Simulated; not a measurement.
**GaSi (doublet): one geometry, many settings**

Aim: run GaSi (doublet) at one geometry under a spread of methods and options, and see what each costs and gives.

Method: the settings change from run to run; program: unnamed code, Gaussian basis.

16 further runs of the same task are left out: 4 that didn't finish, 12 set aside as unsound or not needed.

## (1) What is computed

The geometry is a PBE0/def2-TZVP stationary point (not a proven minimum). No spin-orbit coupling is included. The filled d shell of Ga may be among the frozen orbitals whatever the setting's name suggests; the logs give the count.

2 atoms, charge 0, spin multiplicity 2.

Atoms are counted from 1 here; the program's logs count them from 0.

Bond lengths: Si1–Ga2 2.402 Å.

## (2) BCCD on ROHF/6-31G

Input file in.yaml:

```yaml
crystal:
  periodic: [false, false, false]
  atoms:
    - {symbol: Si, position_ang: [0.000000, 0.000000, 0.000000]}
    - {symbol: Ga, position_ang: [0.000000, 0.000000, 2.402100]}
basis:
  gaussian: {orbitals: 6-31G}
magnetization: {spin_polarized: false, initial_magnetization: 1}
correlation: {method: bccd, electrons: valence, diis_vectors: 4}
```

The run is started by

```bash
$ dft run in.yaml --threads 1 --pin off --events-out ev --progress --plain --max-ram 2393MiB
```

Standard output, cut to the lines that bear on the results:

```text
Functional definition: HF
  name "HF"
  cite "Fock, Z. Phys. 61, 126 (1930) doi:10.1007/BF01340294"
  parent pbe
[...]
390 factors; integrals over basis functions are off by at most 2.8e-4 eV
[...]
mean field -60183.97605560 eV, -2211.7203258791 hartree, gradient 2.2e-6 eV, S^2 0.750000; 22 other end points of the search recorded, 0 dependent functions left out
[...]
determinant -60183.97605560 eV, -2211.7203258791 hartree, with singles and doubles -60190.17651036 eV, -2211.9481883888 hartree
determinant -60183.77955785 eV, -2211.7131047200 hartree, with singles and doubles -60190.37650096 eV, -2211.9555379079 hartree
determinant -60183.49442120 eV, -2211.7026261414 hartree, with singles and doubles -60190.46952450 eV, -2211.9589564596 hartree
determinant -60181.13150793 eV, -2211.6157906804 hartree, with singles and doubles -60187.44048046 eV, -2211.8476411446 hartree
determinant -60180.48617912 eV, -2211.5920752839 hartree, with singles and doubles -60187.80244050 eV, -2211.8609429307 hartree
determinant -60183.97605560 eV, -2211.7203258791 hartree, with singles and doubles -60190.19780255 eV, -2211.9489708622 hartree
determinant -60183.77955785 eV, -2211.7131047200 hartree, with singles and doubles -60190.37887213 eV, -2211.9556250465 hartree
determinant -60183.49442120 eV, -2211.7026261414 hartree, with singles and doubles -60190.47165335 eV, -2211.9590346938 hartree
unrestricted determinant -60184.90789349 eV, -2211.7545702900 hartree, S^2 1.8015
14 core orbitals not correlated: weight in the atoms' cores, before any rotation towards them, 1.000 or more for the frozen orbitals, at most 0.000 for the correlated occupied ones
reference -60183.49442120 eV, -2211.7026261415 hartree; 9, 8 occupied and 19, 20 virtual orbitals, 390 factors
second order -6.74031439 eV of doubles, -0.01024652 eV of singles
cycle   1  -6.93311322 eV  change    4.4e-2 eV  update   3.5e-2
[...]
cycle  15  -6.93117776 eV  change   -1.6e-5 eV  update   1.8e-5
WARN: the results are in doubt because among natural orbitals full CI differs from the method by -0.105 eV
Total energy: -60190.42559896 eV, -2211.9573422260 hartree
In doubt: among natural orbitals full CI differs from the method by -0.105 eV
```

Run time: 14 s. Hardware: 1 thread of Arm Neoverse V2, shared host.

From the report: correlation -6.9312 eV; largest double amplitude 0.16. Mind the lines of doubt at the end of the log.

## (3) CCSDT on ROHF/cc-pVDZ

Input file in.yaml:

```yaml
crystal:
  periodic: [false, false, false]
  atoms:
    - {symbol: Si, position_ang: [0.000000, 0.000000, 0.000000]}
    - {symbol: Ga, position_ang: [0.000000, 0.000000, 2.402100]}
basis:
  gaussian: {orbitals: cc-pVDZ, point_charges: [{charge: -1.00, position_ang: [3.510, -0.629, 0.296]}]}
magnetization: {spin_polarized: false, initial_magnetization: 1}
correlation: {method: ccsdt, electrons: outside_noble_gas}
accuracy: high
scf: {lower_state_search: off}
```

The command is unchanged.

Standard output, cut to the lines that bear on the results:

```text
Functional definition: HF
  name "HF"
  cite "Fock, Z. Phys. 61, 126 (1930) doi:10.1007/BF01340294"
  parent pbe
[...]
858 factors; integrals over basis functions are off by at most 4.4e-9 eV
[...]
mean field -60193.63191295 eV, -2212.0751720919 hartree, gradient 2.3e-8 eV, S^2 0.750000; 0 other end points of the search recorded, 0 dependent functions left out
19 core orbitals not correlated: weight in the atoms' cores, before any rotation towards them, 0.999 or more for the frozen orbitals, at most 0.001 for the correlated occupied ones
reference -60193.63191295 eV, -2212.0751720919 hartree; 4, 3 occupied and 22, 23 virtual orbitals, 858 factors
second order -2.64274914 eV of doubles, -0.04713754 eV of singles
cycle   1  -3.28711678 eV  change   -6.0e-1 eV  update   8.7e-2
[...]
cycle 124  -3.74691577 eV  change  -1.4e-10 eV  update  7.8e-10
Total energy: -60197.37882872 eV, -2212.2128687066 hartree
Checks for a lower state left out: stability, starts, cluster_reference, orbital_swaps, neighbouring_geometries, increment
```

Wall time 19 s (1 thread of Arm Neoverse V2, shared host).

From the report: correlation -3.7469 eV; T1 0.047; largest double amplitude 0.19.

## (4) CCSDT(Q) on ROHF/6-31G*

Input file in.yaml:

```yaml
crystal:
  periodic: [false, false, false]
  atoms:
    - {symbol: Si, position_ang: [0.000000, 0.000000, 0.000000]}
    - {symbol: Ga, position_ang: [0.000000, 0.000000, 2.402100]}
basis:
  gaussian: {orbitals: "6-31G*"}
magnetization: {spin_polarized: false, initial_magnetization: 1}
correlation: {method: ccsdt_q, electrons: outside_noble_gas}
scf: {omitted_lower_state_checks: [cluster_reference]}
```

Same command.

Standard output, cut to the lines that bear on the results:

```text
Functional definition: HF
  name "HF"
  cite "Fock, Z. Phys. 61, 126 (1930) doi:10.1007/BF01340294"
  parent pbe
[...]
821 factors; integrals over basis functions are off by at most 1.3e-7 eV
[...]
mean field -60185.68700219 eV, -2211.7832020067 hartree, gradient 6.4e-7 eV, S^2 0.750000; 16 other end points of the search recorded, 0 dependent functions left out
19 core orbitals not correlated: weight in the atoms' cores, before any rotation towards them, 0.999 or more for the frozen orbitals, at most 0.001 for the correlated occupied ones
reference -60185.68700219 eV, -2211.7832020067 hartree; 4, 3 occupied and 31, 32 virtual orbitals, 821 factors
second order -2.55385678 eV of doubles, -0.03962595 eV of singles
cycle   1  -3.16151043 eV  change   -5.7e-1 eV  update   8.7e-2
[...]
cycle  38  -3.83890991 eV  change   -8.5e-8 eV  update   1.3e-7
perturbative correction 0.02037690 eV, 0.0007488374 hartree
WARN: the results are in doubt because among natural orbitals full CI differs from the method by -0.117 eV
Total energy: -60189.50553520 eV, -2211.9235305065 hartree
In doubt: among natural orbitals full CI differs from the method by -0.117 eV
Checks for a lower state left out: cluster_reference
```

It took 14 s on 1 thread of Arm Neoverse V2, shared host.

From the report: correlation -3.8185 eV; T1 0.024; largest double amplitude 1.19. Mind the lines of doubt at the end of the log.

## (5) HF/STO-3G

Input file in.yaml:

```yaml
crystal:
  periodic: [false, false, false]
  atoms:
    - {symbol: Si, position_ang: [0.000000, 0.000000, 0.000000]}
    - {symbol: Ga, position_ang: [0.000000, 0.000000, 2.402100]}
basis:
  gaussian: {orbitals: STO-3G}
magnetization: {spin_polarized: true, initial_magnetization: 1}
hamiltonian: {xc: hf, pseudopotentials: {relativity: none}}
output: {orbitals: {seedname: orbitals}}
```

The command is unchanged.

Standard output, cut to the lines that bear on the results:

```text
Functional definition: HF
  name "HF"
  cite "Fock, Z. Phys. 61, 126 (1930) doi:10.1007/BF01340294"
  parent pbe
[...]
264 factors; integrals over basis functions are off by at most 1.8e-5 eV
[...]
mean field -59498.23058845 eV, -2186.5196447765 hartree, gradient 4.9e-7 eV, S^2 2.547356; 21 other end points of the search recorded, 0 dependent functions left out
reference -59498.23058845 eV, -2186.5196447765 hartree; 23, 22 occupied and 4, 5 virtual orbitals, 264 factors
Total energy: -59498.23058845 eV, -2186.5196447765 hartree
```

Wall time 6 s (1 thread of Arm Neoverse V2, shared host).

From the report: ⟨S²⟩ of the determinant 2.547 (pure doublet: 0.75). The determinant is far from a pure spin state, so its energy mixes those of several spin states (harmless only where they are near-degenerate, as at dissociation).

## (6) CCSD(T) on ROHF/aug-cc-pVDZ

Input file in.yaml:

```yaml
crystal:
  periodic: [false, false, false]
  atoms:
    - {symbol: Si, position_ang: [0.000000, 0.000000, 0.000000]}
    - {symbol: Ga, position_ang: [0.000000, 0.000000, 2.402100]}
basis:
  gaussian: {orbitals: aug-cc-pVDZ, fitting: {mean_field: def2-universal-jkfit}}
magnetization: {spin_polarized: false, initial_magnetization: 1}
correlation: {method: ccsd_t, electrons: valence}
scf: {lower_state_search: full}
```

Same command.

Standard output, cut to the lines that bear on the results:

```text
Functional definition: HF
  name "HF"
  cite "Fock, Z. Phys. 61, 126 (1930) doi:10.1007/BF01340294"
  parent pbe
[...]
394 factors; integrals over basis functions are off by at most 1.6e-1 eV
[...]
mean field -60192.96444423 eV, -2212.0506430687 hartree, gradient 1.3e-6 eV, S^2 0.750000; 22 other end points of the search recorded, 0 dependent functions left out
[...]
determinant -60192.96444423 eV, -2212.0506430687 hartree, with singles and doubles -60197.25057763 eV, -2212.2081555660 hartree
determinant -60192.65198223 eV, -2212.0391603019 hartree, with singles and doubles -60197.23919550 eV, -2212.2077372804 hartree
determinant -60192.27960728 eV, -2212.0254757752 hartree, with singles and doubles -60197.16361769 eV, -2212.2049598472 hartree
determinant -60189.85805448 eV, -2211.9364853511 hartree, with singles and doubles -60194.40290137 eV, -2212.1035053937 hartree
determinant -60192.96444423 eV, -2212.0506430687 hartree, with singles and doubles -60197.25010961 eV, -2212.2081383666 hartree
determinant -60192.65198223 eV, -2212.0391603019 hartree, with singles and doubles -60197.23685789 eV, -2212.2076513748 hartree
determinant -60192.27960728 eV, -2212.0254757752 hartree, with singles and doubles -60197.16479818 eV, -2212.2050032292 hartree
unrestricted determinant -60194.03884417 eV, -2212.0901265383 hartree, S^2 1.8424
14 core orbitals not correlated: weight in the atoms' cores, before any rotation towards them, 1.000 or more for the frozen orbitals, at most 0.000 for the correlated occupied ones
reference -60192.27960728 eV, -2212.0254757752 hartree; 9, 8 occupied and 40, 41 virtual orbitals, 394 factors
second order -4.04839907 eV of doubles, -0.04955080 eV of singles
cycle   1  -4.88519030 eV  change    6.0e-7 eV  update   2.8e-6
perturbative correction -0.35957575 eV, -0.0132141652 hartree
Total energy: -60197.52437333 eV, -2212.2182173725 hartree
```

Run time: 29 s. Hardware: 1 thread of Arm Neoverse V2, shared host.

From the report: correlation -5.2448 eV; T1 0.029; largest double amplitude 0.16.

## (7) BCCD/6-31G

Input file in.yaml:

```yaml
crystal:
  periodic: [false, false, false]
  atoms:
    - {symbol: Si, position_ang: [0.000000, 0.000000, 0.000000]}
    - {symbol: Ga, position_ang: [0.000000, 0.000000, 2.402100]}
basis:
  gaussian: {orbitals: 6-31G}
magnetization: {spin_polarized: true, initial_magnetization: 1}
hamiltonian: {xc: {name: PBE0}, pseudopotentials: {relativity: none}}
correlation: {method: bccd, electrons: all}
scf: {lower_state_search: off}
output: {forces: true}
```

Launched as before.

Standard output, cut to the lines that bear on the results:

```text
Functional definition: PBE0
  name "PBE0"
  cite "Adamo & Barone, J. Chem. Phys. 110, 6158 (1999) doi:10.1063/1.478522"
  cite "Perdew, Burke & Ernzerhof, Phys. Rev. Lett. 77, 3865 (1996) doi:10.1103/PhysRevLett.77.3865"
  parent pbe
[...]
390 factors; integrals over basis functions are off by at most 2.8e-4 eV
[...]
mean field -60232.54074552 eV, -2213.5050453155 hartree, gradient 1.6e-6 eV, S^2 1.763707; 0 other end points of the search recorded, 0 dependent functions left out
reference -60184.61098634 eV, -2211.7436591536 hartree; 23, 22 occupied and 19, 20 virtual orbitals, 390 factors
second order -7.59597094 eV of doubles, -0.23670763 eV of singles
cycle   1  -7.09364071 eV  change    7.3e-1 eV  update   8.5e-2
[...]
cycle  25  -7.62127718 eV  change   -3.9e-8 eV  update   4.8e-8
[...]
Total energy: -60192.23226352 eV, -2212.0237359240 hartree
Atom 0 at     0.000000     0.000000     0.000000 Å, force    -0.000000     0.000000    -0.972386 eV/Å
Atom 1 at     0.000000     0.000000     2.402100 Å, force     0.000000    -0.000000     0.972386 eV/Å
Dipole moment:     0.000000     0.000000     0.352339 e Å
Checks for a lower state left out: starts, cluster_reference, orbital_swaps, neighbouring_geometries, increment
```

Wall time 29 s (1 thread of Arm Neoverse V2, shared host); peak memory 0.34 GiB.

From the report: ⟨S²⟩ of the determinant 1.764 (pure doublet: 0.75); correlation -7.6213 eV; largest double amplitude 0.24. The determinant is far from a pure spin state, so its energy mixes those of several spin states (harmless only where they are near-degenerate, as at dissociation).

## (8) MP2 on UHF/cc-pVDZ

Input file in.yaml:

```yaml
crystal:
  periodic: [false, false, false]
  atoms:
    - {symbol: Si, position_ang: [0.000000, 0.000000, 0.000000]}
    - {symbol: Ga, position_ang: [0.000000, 0.000000, 2.402100]}
basis:
  gaussian: {orbitals: cc-pVDZ}
magnetization: {spin_polarized: true, initial_magnetization: 1}
correlation: {method: mp2, electrons: valence}
scf: {lower_state_search: light}
```

The command is unchanged.

Standard output, cut to the lines that bear on the results:

```text
Functional definition: HF
  name "HF"
  cite "Fock, Z. Phys. 61, 126 (1930) doi:10.1007/BF01340294"
  parent pbe
[...]
509 factors; integrals over basis functions are off by at most 6.8e-4 eV
[...]
mean field -60193.95888751 eV, -2212.0871881852 hartree, gradient 1.4e-8 eV, S^2 1.837203; 18 other end points of the search recorded, 0 dependent functions left out
14 core orbitals not correlated: weight in the atoms' cores, before any rotation towards them, 1.000 or more for the frozen orbitals, at most 0.000 for the correlated occupied ones
reference -60193.95888751 eV, -2212.0871881852 hartree; 9, 8 occupied and 22, 23 virtual orbitals, 509 factors
second order -2.82848118 eV of doubles, -0.00000000 eV of singles
Total energy: -60196.78736869 eV, -2212.1911329515 hartree
```

Run time: 5.5 s. Hardware: 1 thread of Arm Neoverse V2, shared host.

From the report: ⟨S²⟩ of the determinant 1.837 (pure doublet: 0.75). The determinant is far from a pure spin state, so its energy mixes those of several spin states (harmless only where they are near-degenerate, as at dissociation).

## (9) CCSDT(Q)/B on ROHF/def2-SVP

Input file in.yaml:

```yaml
crystal:
  periodic: [false, false, false]
  atoms:
    - {symbol: Si, position_ang: [0.000000, 0.000000, 0.000000]}
    - {symbol: Ga, position_ang: [0.000000, 0.000000, 2.402100]}
basis:
  gaussian: {orbitals: def2-SVP}
magnetization: {spin_polarized: false, initial_magnetization: 1}
correlation: {method: ccsdt_q_b, electrons: outside_noble_gas, diis_vectors: 1}
```

The command is unchanged.

Standard output, cut to the lines that bear on the results:

```text
Functional definition: HF
  name "HF"
  cite "Fock, Z. Phys. 61, 126 (1930) doi:10.1007/BF01340294"
  parent pbe
[...]
738 factors; integrals over basis functions are off by at most 1.7e-7 eV
[...]
mean field -60184.35882916 eV, -2211.7343925480 hartree, gradient 2.5e-6 eV, S^2 0.750000; 18 other end points of the search recorded, 0 dependent functions left out
[...]
determinant -60184.35882916 eV, -2211.7343925480 hartree, with singles and doubles -60187.96628480 eV, -2211.8669640976 hartree
determinant -60184.04950495 eV, -2211.7230250928 hartree, with singles and doubles -60187.95324878 eV, -2211.8664850326 hartree
determinant -60183.67843745 eV, -2211.7093886139 hartree, with singles and doubles -60187.89520724 eV, -2211.8643520454 hartree
determinant -60181.22504764 eV, -2211.6192282012 hartree, with singles and doubles -60185.05129446 eV, -2211.7598401786 hartree
determinant -60184.35882916 eV, -2211.7343925480 hartree, with singles and doubles -60187.97084247 eV, -2211.8671315887 hartree
determinant -60184.04950495 eV, -2211.7230250928 hartree, with singles and doubles -60187.95630036 eV, -2211.8665971762 hartree
determinant -60183.67843745 eV, -2211.7093886139 hartree, with singles and doubles -60187.90157168 eV, -2211.8645859342 hartree
unrestricted determinant -60185.42210015 eV, -2211.7734670361 hartree, S^2 1.8383
19 core orbitals not correlated: weight in the atoms' cores, before any rotation towards them, 1.000 or more for the frozen orbitals, at most 0.000 for the correlated occupied ones
reference -60183.67843745 eV, -2211.7093886139 hartree; 4, 3 occupied and 27, 28 virtual orbitals, 738 factors
second order -3.38197809 eV of doubles, -0.04424583 eV of singles
cycle   1  -3.84826574 eV  change   -4.2e-1 eV  update   1.3e-1
[...]
cycle  87  -4.59879268 eV  change    1.1e-8 eV  update   1.2e-7
perturbative correction -0.05138908 eV, -0.0018885139 hartree
WARN: these amplitudes may be one of several solutions (largest doubles amplitude 0.51, level shift 0.00 eV)
Total energy: -60188.32861922 eV, -2211.8802796418 hartree
```

Wall time 65 s (1 thread of Arm Neoverse V2, shared host); peak memory 0.26 GiB.

From the report: correlation -4.6502 eV; T1 0.046; largest double amplitude 0.51. The report flags that the cluster equations may have other roots.

## (10) CCSD(T) on UHF/def2-SVPD

Input file in.yaml:

```yaml
crystal:
  periodic: [false, false, false]
  atoms:
    - {symbol: Si, position_ang: [0.000000, 0.000000, 0.000000]}
    - {symbol: Ga, position_ang: [0.000000, 0.000000, 2.402100]}
basis:
  gaussian: {orbitals: def2-SVPD}
magnetization: {spin_polarized: true, initial_magnetization: 1}
correlation: {method: ccsd_t, electrons: outside_noble_gas, diis_vectors: 1}
scf: {lower_state_search: full}
```

The command is unchanged.

Standard output, cut to the lines that bear on the results:

```text
Functional definition: HF
  name "HF"
  cite "Fock, Z. Phys. 61, 126 (1930) doi:10.1007/BF01340294"
  parent pbe
[...]
591 factors; integrals over basis functions are off by at most 4.7e-4 eV
[...]
mean field -60185.52446920 eV, -2211.7772290293 hartree, gradient 1.9e-6 eV, S^2 1.845360; 34 other end points of the search recorded, 0 dependent functions left out
determinant -60185.52446920 eV, -2211.7772290293 hartree, with singles and doubles -60188.84716549 eV, -2211.8993358660 hartree
determinant -60185.30572228 eV, -2211.7691902283 hartree, with singles and doubles -60188.78975140 eV, -2211.8972259370 hartree
determinant -60184.54255763 eV, -2211.7411444449 hartree, with singles and doubles -60188.22568526 eV, -2211.8764968886 hartree
determinant -60184.33517449 eV, -2211.7335232550 hartree, with singles and doubles -60188.20905271 eV, -2211.8758856536 hartree
[...]
determinant -60182.08587529 eV, -2211.6508630339 hartree, with singles and doubles -60185.80869250 eV, -2211.7876740431 hartree
determinant -60185.52446920 eV, -2211.7772290293 hartree, with singles and doubles -60188.84508185 eV, -2211.8992592934 hartree
determinant -60185.30572228 eV, -2211.7691902283 hartree, with singles and doubles -60188.78842905 eV, -2211.8971773416 hartree
19 core orbitals not correlated: weight in the atoms' cores, before any rotation towards them, 0.999 or more for the frozen orbitals, at most 0.001 for the correlated occupied ones
reference -60185.52446920 eV, -2211.7772290293 hartree; 4, 3 occupied and 39, 40 virtual orbitals, 591 factors
second order -2.45290533 eV of doubles, -0.00000000 eV of singles
cycle   1  -3.32061253 eV  change    1.2e-7 eV  update   2.8e-6
perturbative correction -0.19000536 eV, -0.0069825683 hartree
WARN: the results are in doubt because among natural orbitals full CI differs from the method by +0.447 eV
Total energy: -60189.03508709 eV, -2211.9062418572 hartree
In doubt: among natural orbitals full CI differs from the method by +0.447 eV
```

It took 43 s on 1 thread of Arm Neoverse V2, shared host.

From the report: ⟨S²⟩ of the determinant 1.845 (pure doublet: 0.75); correlation -3.5106 eV; T1 0.030; largest double amplitude 0.09. The determinant is far from a pure spin state, so its energy mixes those of several spin states (harmless only where they are near-degenerate, as at dissociation). The program marks this result as in doubt; its last lines say why.

## (11) The runs in one table

 † marks a result that the program doubts.

```csv
level,correlated,functions,energy (eV),time
BCCD on ROHF/6-31G †,valence,42,-60190.4256,14 s
CCSDT on ROHF/cc-pVDZ (beside a point charge),outside noble gas,45,-60197.3788,19 s
CCSDT(Q) on ROHF/6-31G* †,outside noble gas,54,-60189.5055,14 s
HF/STO-3G,,27,-59498.2306,6 s
CCSD(T) on ROHF/aug-cc-pVDZ,valence,63,-60197.5244,29 s
BCCD/6-31G (on PBE0 orbitals),all,42,-60192.2323,29 s
MP2 on UHF/cc-pVDZ,valence,45,-60196.7874,5.5 s
CCSDT(Q)/B on ROHF/def2-SVP †,outside noble gas,50,-60188.3286,65 s
CCSD(T) on UHF/def2-SVPD †,outside noble gas,62,-60189.0351,43 s
```

## (12) Outcome

| quantity | value |
| --- | --- |
| runs | 9 |
| quickest | MP2 on UHF/cc-pVDZ, 5.5 s |
| slowest | CCSDT(Q)/B on ROHF/def2-SVP †, 65 s |

**Reading.** Total energies in different bases, with other cores or another treatment of relativity can't be set against each other. CCSDT(Q)/B on ROHF/def2-SVP † took 12 times as long as MP2 on UHF/cc-pVDZ; the jobs differ in more than the method.
